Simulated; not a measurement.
# BN: response to strain, part 2 of 2

BN is deformed so: equal xx and yy strain of -2 %. What stress and forces result, by LAPW, PAW and all-electron datasets made for the crystal?

DFT PBEsol; a database cell (COD). «Crystal datasets» are all-electron PAW datasets made for this crystal. The steps go on from the part before.

**5. All-electron PAW on datasets made for the crystal**

input.yaml

```yaml
crystal:
  lattice:
    - [2.4539118702, 0.0, 0.0]
    - [-1.2269559352, 2.1251500183, 0.0]
    - [0.0, 0.0, 6.6612]
  atoms:
    - { symbol: B, position: [0.3333333333, 0.6666666667, 0.25] }
    - { symbol: B, position: [0.6666666667, 0.3333333333, 0.75] }
    - { symbol: "N", position: [0.3333333333, 0.6666666667, 0.75] }
    - { symbol: "N", position: [0.6666666667, 0.3333333333, 0.25] }
kpoints:
  mp_grid: { grid: [11, 11, 4] }
scf:
  occupations: { method: fermi_dirac, width: 0.02 }
hamiltonian:
  xc: pbesol
  pseudopotentials: { kind: all_electron, datasets: crystal }
output:
  forces: true
  stress: true
  eigenvalues: true
  efg: { contact_densities: true }
```

Command:

```console
$ dft run input.yaml --threads 1 --pin off --max-ram 6144MiB --backend cpu --events-out ev --progress --plain --runs-dir out
```

Output:

```text
hamiltonian.pseudopotentials.datasets: crystal makes datasets for this crystal and solves the spheres of its atoms anew in each pass: cutoff 600.0 eV, the density's 2400.0 eV; for an error of 0.50 meV an atom under PBE, 2.0 meV for the cell; an energy difference from a run of another recipe may be off by several times the error for the cell, under r2SCAN by more, where some 0.1 meV an atom stays at smaller errors; B in spheres of 0.640 Å, 3 of its electrons in bands, 2 on its site; N in spheres of 0.773 Å, 5 of its electrons in bands; only band paths and densities of states list, in semicore columns, the levels of the semicore shells that are solved separately: 1s of B
Engine: dft
Pseudopotentials: kind: all_electron
Pseudopotential: B, paw, valence charge 5, recommended cutoff 600 eV (normal), Koelling and Harmon's equation, gaussian nucleus
Pseudopotential: N, paw, valence charge 5, recommended cutoff 600 eV (normal), Koelling and Harmon's equation, gaussian nucleus
Functional definition: PBEsol
  exchange = pbesol_x
  correlation = pbesol_c
Crystal: 4 atoms, lattice volume = 34.738 Å³
Basis set: ecut = 600 eV, 1155 PW (Γ), exchange–correlation on 40×40×108 points (8 copies of the dense FFT grid, shifted against one another)
Bands: 12, of which v1, the nominal top of the filled ones, is band 8 counted from 1 (7 counted from 0)
Symmetry: 24 space group operations
Space group: P63/mmc (ITA 194), of the structure as read, at distance tolerance 3.3e-5 Å
k-points: 48 of 484
Non-local potential: B, projectors of the file, l = 0: 1, l = 1: 1
Non-local potential: N, projectors of the file, l = 0: 1, l = 1: 1
PAW form: soft (Blöchl's): semilocal exchange-correlation on the pseudo side does not see the compensation charge
PAW one-centre angular grid: B, 110 points (default); XC on its mesh's 1829 points in the sphere
PAW one-centre angular grid: N, 110 points (default); XC on its mesh's 1871 points in the sphere
Initial density: superposition of atomic densities (neutral atoms: chi_scale 0, normalization atom)
Initial wavefunctions: pseudopotential atomic-orbital guess
Functional: x = pbesol(κ = 0.804, μ = 0.12345679012345678), c = pbesol(β = 0.046)
iter 1 solved again at ethr=6.64e-2 eV; its pass at ethr=1.00e-1 eV (dr2=1.06e1 eV) is discarded
SCF iter   1: F=—  HF=-4323.688295 eV  |F-HF|=—  |Δ(HF+E_count)|=         —  Δρ=1.81e-1  dr2=1.07e1  ethr=6.64e-2  ⟨swp⟩=2.0  Hψ=3562  notcnv=0
preconditioner: auto → none  [insulator: Δε(μ)=6.274 eV  Ē_g=17.770 eV  σ=0.020 eV  W_gap=1.00  n_scr=4 (ndim 8)  ℏωp=25.2 eV  f_vac=0.000  D(μ)=0.00/eV (n_scr^D=0)  ε∞_Penn≈3.0]
iter 2 solved again at ethr=6.10e-3 eV; its pass at ethr=6.64e-2 eV (dr2=9.76e-1 eV) is discarded
SCF iter   2: F=—  HF=-4320.551908 eV  |F-HF|=—  |Δ(HF+E_count)|=    3.14e0  Δρ=7.30e-2  dr2=9.96e-1  ethr=6.10e-3  ⟨swp⟩=2.5  Hψ=2790  notcnv=0  defer=10
SCF iter   3: F=—  HF=-4320.299251 eV  |F-HF|=—  |Δ(HF+E_count)|=   2.53e-1  Δρ=2.18e-2  dr2=1.14e-1  ethr=6.10e-3  ⟨swp⟩=3.2  Hψ=1447  notcnv=0  defer=8
SCF iter   4: F=—  HF=-4320.295594 eV  |F-HF|=—  |Δ(HF+E_count)|=   3.66e-3  Δρ=3.24e-3  dr2=2.69e-3  ethr=7.12e-4  ⟨swp⟩=3.9  Hψ=1885  notcnv=0  defer=24
SCF iter   5: F=—  HF=-4320.297606 eV  |F-HF|=—  |Δ(HF+E_count)|=   2.01e-3  Δρ=1.23e-3  dr2=3.35e-4  ethr=1.68e-5  ⟨swp⟩=4.0  Hψ=1668  notcnv=0  defer=29
SCF iter   6: F=—  HF=-4320.297527 eV  |F-HF|=—  |Δ(HF+E_count)|=   7.87e-5  Δρ=1.24e-4  dr2=2.26e-6  ethr=2.09e-6  ⟨swp⟩=3.3  Hψ=1611  notcnv=0  defer=13
SCF iter   7: F=-4320.297540 eV  HF=-4320.297540 eV  |F-HF|=7.94e-10  |Δ(HF+E_count)|=   1.26e-5  Δρ=2.03e-5  dr2=9.87e-8  ethr=1.41e-8  ⟨swp⟩=3.2  Hψ=1337  notcnv=0  defer=5
SCF 1 converged in 7 iterations: F = -4320.297534 eV  dr2 = 9.87e-8
  Residual-converged pass: ⟨swp⟩=4.1  Hψ=1661  notcnv=0  max |occ|·‖R‖ = 6.4e-6 eV (tolerance 6.7e-6 eV)  dr2=9.69e-8  dr2_onsite=9.09e-8  max |Δocc| = 0.0e0
SCF converged after 7 iterations
Free energy (F): -4320.297534 eV
Harris-Foulkes:  -4320.297534 eV  (|F-HF|=7.94e-10)
Internal energy: -4320.297534 eV  (E = F + TS)
E sigma→0 (E₀):  -4320.297534 eV
Past the cutoff: the bands carry plane waves up to 1.75 times it, of which those up to 1.5 times it add -0.000134 eV an atom, each by itself; the spheres take 0.000148 eV an atom off the energy for waves past 1.75 times it
By the cutoff:   a pressure is off by up to 0.008 GPa (1.2 times the spheres' own share and the shells' term, over an atom's volume, and 0.004 GPa: a bound that held against runs at twice the plane waves)
Past the cutoffs: a stress includes 0.0054 GPa for waves and charges beyond them, in addition to the slope of what the spheres take
In the spheres:  the bands' charges fall short by 7.2e-7 e at most (sound up to 1e-3), those of shells solved beside the bands by 1.1e-8 e (sound up to 5e-4)
Fermi energy:    7.381743 eV
--- Per-component energies (eV) ---
  The terms above E_closure are by the made datasets' own strengths, without shells solved beside the bands.
--- Forces (eV/Å), atoms counted from 1 ---
  atom   1  B      0.00000000     0.00000000     0.00000000
  atom   2  B     -0.00000000    -0.00000000     0.00000000
  atom   3  N      0.00000000     0.00000000     0.00000000
  atom   4  N     -0.00000000    -0.00000000     0.00000000
  max |Σ_I F_I| component: 3.15e-16 eV/Å
--- Stress (GPa, compression-positive) ---
       23.986809      -0.000000       0.000000
       -0.000000      23.986809       0.000000
        0.000000       0.000000       0.963968
  P = ⅓ Tr σ = 16.3125 GPa (163.125 kbar)
  It holds what live shells' own plane waves past their cutoff add
--- PAW observables at the nuclei: V_zz in 10²¹ V/m², potentials from the cell's mean, atoms counted from 1 ---
  atom   1  B  V_zz =    +2.960741   η = 0.0000   by run symmetry: allowed
            electrostatic potential = -322.158855 V   contact ρ = 482.364347 e/Å³
  atom   2  B  V_zz =    +2.960741   η = 0.0000   by run symmetry: allowed
            electrostatic potential = -322.158855 V   contact ρ = 482.364347 e/Å³
  atom   3  N  V_zz =    +0.654280   η = 0.0000   by run symmetry: allowed
            electrostatic potential = -511.579226 V   contact ρ = 1401.395148 e/Å³
  atom   4  N  V_zz =    +0.654280   η = 0.0000   by run symmetry: allowed
            electrostatic potential = -511.579226 V   contact ρ = 1401.395148 e/Å³
--- Band table (eV; the first three rows and the last of 48) ---
  k-point 0: bands = ["-12.9351", "-12.6448", "-1.3992", "0.7029", "3.9455", "3.9455", "3.9781", "3.9781", "10.2006", "15.4935"]
  k-point 1: bands = ["-12.8948", "-12.6898", "-1.1426", "0.3231", "3.9503", "3.9503", "3.9733", "3.9733", "10.9160", "14.5488"]
  k-point 2: bands = ["-12.7946", "-12.7946", "-0.4674", "-0.4674", "3.9617", "3.9617", "3.9617", "3.9617", "12.6429", "12.6429"]
  k-point 47: bands = ["-8.9223", "-8.9223", "-3.2309", "-3.2309", "-1.7067", "-1.7067", "5.0577", "5.0577", "9.9774", "9.9774"]
```

Wall time 10 s (1 thread of Intel Xeon Platinum 8488C (Sapphire Rapids), shared host); peak memory 0.53 GiB.

Result: pressure 16.31 GPa; gap on the k mesh 4.34 eV; Vzz B1 2.96 (η = 0.00), N3 0.65 (η = 0.00) (10²¹ V/m²).

**6. Stress and forces compared**

Stress (GPa, compression positive):

```csv
method,xx,yy,zz,yz,xz,xy
LAPW,23.99,23.99,0.96,0.00,0.00,0.00
PAW,24.03,24.03,0.94,0.00,0.00,0.00
crystal datasets,23.99,23.99,0.96,0.00,0.00,0.00
```

| method | pressure (GPa) | gap on the k mesh (eV) | Vzz B1 (10²¹ V/m²) | Vzz N3 (10²¹ V/m²) | SCF cycles, all passes |
| --- | --- | --- | --- | --- | --- |
| LAPW | 16.31 | 4.34 | – | – | 7 |
| PAW | 16.33 | 4.35 | 2.91 | 0.50 | 6 |
| crystal datasets | 16.31 | 4.34 | 2.96 | 0.65 | 7 |

**7. Summary of results**

What follows sums up all 2 parts.

| quantity | value |
| --- | --- |
| pressure | LAPW 16.31, PAW 16.33, crystal datasets 16.31 GPa |
| largest shear or deviatoric stress (LAPW) | 15.35 GPa |

What this shows: The largest part of the stress beyond the pressure is 15.35 GPa in size, in the zz component; the atoms are carried along and not relaxed. No run of the undeformed cell stands beside it, so the pressure holds what the given cell had before the change. PAW: stress within 0.04 GPa of LAPW. Crystal datasets: stress within 0.01 GPa of LAPW.
